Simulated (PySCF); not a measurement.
# SnCl2 (SMILES [Cl][Sn][Cl]): PBE0/STO-6G

Aim: the vertical singlet–triplet gap of SnCl2 at PBE0/STO-6G, from 2 runs. Input form: a Python script.

The results are computed with PySCF 2.14.0.

16 further runs of the same task are left out: 6 that didn't finish, 10 set aside as unsound or not needed.

### Step 1. The molecule

SnCl2 has 3 atoms, charge 0, and is taken as a singlet. SMILES: `[Cl][Sn][Cl]`. Geometry: a GFN2-xTB relaxation, a rough one for these elements and not checked as a minimum.

Bond lengths: Sn1–Cl2 2.378 Å, Sn1–Cl3 2.377 Å. Angles: Cl2–Sn1–Cl3 99.5°.

### Step 2. A single-point energy at PBE0/STO-6G

Contents of run.py:

```python
from pyscf import gto, dft

mol = gto.Mole()
mol.atom = 'Sn 0.004910 -0.007160 -1.023740; Cl 1.812600 -0.019020 0.521020; Cl -1.817510 0.026180 0.502720'
mol.spin = 0
mol.verbose = 3
mol.basis = 'sto-6g'
mol.max_memory = 1860
mol.build()

mf = dft.RKS(mol)
mf.xc = 'pbe0'
mf.conv_tol = 1e-10
mf.grids.level = 5
mf.kernel()
if not mf.converged:
    mf = mf.newton().run(mf.mo_coeff, mf.mo_occ)

etot = mf.e_tot
print(f'total energy: {etot:.8f} hartree')
```

Run with:

```bash
OMP_NUM_THREADS=1 python run.py
```

The log of the run:

```text
converged SCF energy = -6913.26125448254
total energy: -6913.26125448 hartree
```

It took 7.2 s on 1 thread of Intel Xeon Platinum 8488C (Sapphire Rapids), shared host; peak memory 0.31 GiB.

### Step 3. The triplet at the same level

Contents of run.py:

```python
from pyscf import gto, dft

mol = gto.M(
    atom=[
    ('Sn', (0.004910, -0.007160, -1.023740)),
    ('Cl', (1.812600, -0.019020, 0.521020)),
    ('Cl', (-1.817510, 0.026180, 0.502720)),
],
    spin=2,
    basis='sto-6g',
    verbose=4,
    max_memory=1860,
)

calc0 = dft.UKS(mol, xc='pbe0')
calc0.conv_tol = 1e-10
calc0.grids.level = 5
calc0.kernel()
if not calc0.converged:
    calc0 = calc0.newton().run(calc0.mo_coeff, calc0.mo_occ)

energy = calc0.e_tot
print('Final energy', energy)
```

Run with:

```bash
OMP_NUM_THREADS=1 python run.py
```

The log of the run:

```text
PySCF version 2.14.0

[INPUT] num. atoms = 3
[INPUT] num. electrons = 84
[INPUT] charge = 0
[INPUT] spin (= nelec alpha-beta = 2S) = 2
[INPUT] symmetry False subgroup None
[INPUT] Mole.unit = angstrom
[INPUT] Symbol           X                Y                Z      unit          X                Y                Z       unit  Magmom
[INPUT]  1 Sn     0.004910000000  -0.007160000000  -1.023740000000 AA    0.009278555272  -0.013530439052  -1.934588222762 Bohr   0.0
[INPUT]  2 Cl     1.812600000000  -0.019020000000   0.521020000000 AA    3.425317573387  -0.035942590889   0.984585105421 Bohr   0.0
[INPUT]  3 Cl    -1.817510000000   0.026180000000   0.502720000000 AA   -3.434596128658   0.049473029941   0.950003117341 Bohr   0.0

nuclear repulsion = 420.480071611674
number of shells = 21
number of NR pGTOs = 270
number of NR cGTOs = 45
basis = sto-6g
ecp = {}

******** <class 'pyscf.dft.uks.UKS'> ********
method = UKS
initial guess = minao
damping factor = 0
level_shift factor = 0
DIIS = <class 'pyscf.scf.diis.CDIIS'>
diis_start_cycle = 1
diis_space = 8
diis_damp = 0
SCF conv_tol = 1e-10
SCF conv_tol_grad = None
SCF max_cycles = 50
direct_scf = True
direct_scf_tol = 1e-13
number electrons alpha = 43  beta = 41
XC library pyscf.dft.libxc version 7.0.0
    S. Lehtola, C. Steigemann, M. J.T. Oliveira, and M. A.L. Marques.,  SoftwareX 7, 1–5 (2018)
XC functionals = pbe0
radial grids:
    Treutler-Ahlrichs [JCP 102, 346 (1995); DOI:10.1063/1.469408] (M4) radial grids

becke partition: Becke, JCP 88, 2547 (1988); DOI:10.1063/1.454033
pruning grids: <function nwchem_prune>
grids dens level: 5
symmetrized grids: False
atomic radii adjust function: <function treutler_atomic_radii_adjust>
small_rho_cutoff = 0
Set gradient conv threshold to 1e-05
tot grids = 133104
init E= -6898.74898467281
[... the frontier-level lines of each cycle are left out ...]


cycle= 1 E= -6913.18271332659  delta_E= -14.4  |g|= 0.15  |ddm|= 1.96
cycle= 2 E= -6913.19492522604  delta_E= -0.0122  |g|= 0.0407  |ddm|= 0.375
cycle= 3 E= -6913.19659537525  delta_E= -0.00167  |g|= 0.0231  |ddm|= 0.189
cycle= 4 E= -6913.19746316866  delta_E= -0.000868  |g|= 0.00302  |ddm|= 0.0797
cycle= 5 E= -6913.1974935257  delta_E= -3.04e-05  |g|= 0.000337  |ddm|= 0.0224
cycle= 6 E= -6913.19749398532  delta_E= -4.6e-07  |g|= 1.93e-05  |ddm|= 0.00294
cycle= 7 E= -6913.1974939864  delta_E= -1.08e-09  |g|= 3e-06  |ddm|= 0.000123
cycle= 8 E= -6913.19749398641  delta_E= -1.27e-11  |g|= 1.48e-06  |ddm|= 1.83e-05
Extra cycle  E= -6913.19749398645  delta_E= -4.18e-11  |g|= 9.63e-07  |ddm|= 8.72e-06
converged SCF energy = -6913.19749398645  <S^2> = 2.0018898  2S+1 = 3.0012596
Final energy -6913.197493986451
```

It took 9.9 s on 1 thread of Intel Xeon Platinum 8488C (Sapphire Rapids), shared host; peak memory 0.33 GiB.

### Step 4. Summary of results

At PBE0/STO-6G:

| quantity | value |
| --- | --- |
| singlet: total energy | -6913.26125 Eh |
| singlet: dipole moment | 2.91 D |
| singlet: HOMO energy | -4.90 eV |
| singlet: LUMO energy | -0.84 eV |
| singlet: HOMO–LUMO gap | 4.06 eV |
| triplet: total energy | -6913.19749 Eh |
| triplet: dipole moment | 4.63 D |
| triplet: HOMO energy (highest over α and β) | -3.17 eV |
| triplet: LUMO energy (lowest over α and β) | -2.63 eV |
| triplet: ⟨S²⟩ | 2.002 |
| vertical energy of the triplet above the singlet | 1.735 eV |

**Reading.** At this shape the triplet lies 1.74 eV (167 kJ/mol) above the singlet. In a minimal basis such a difference can be off by several eV, whatever the method. Relativity is left out (singlet) although the molecule holds a heavy atom. Relativity is left out (triplet) although the molecule holds a heavy atom.
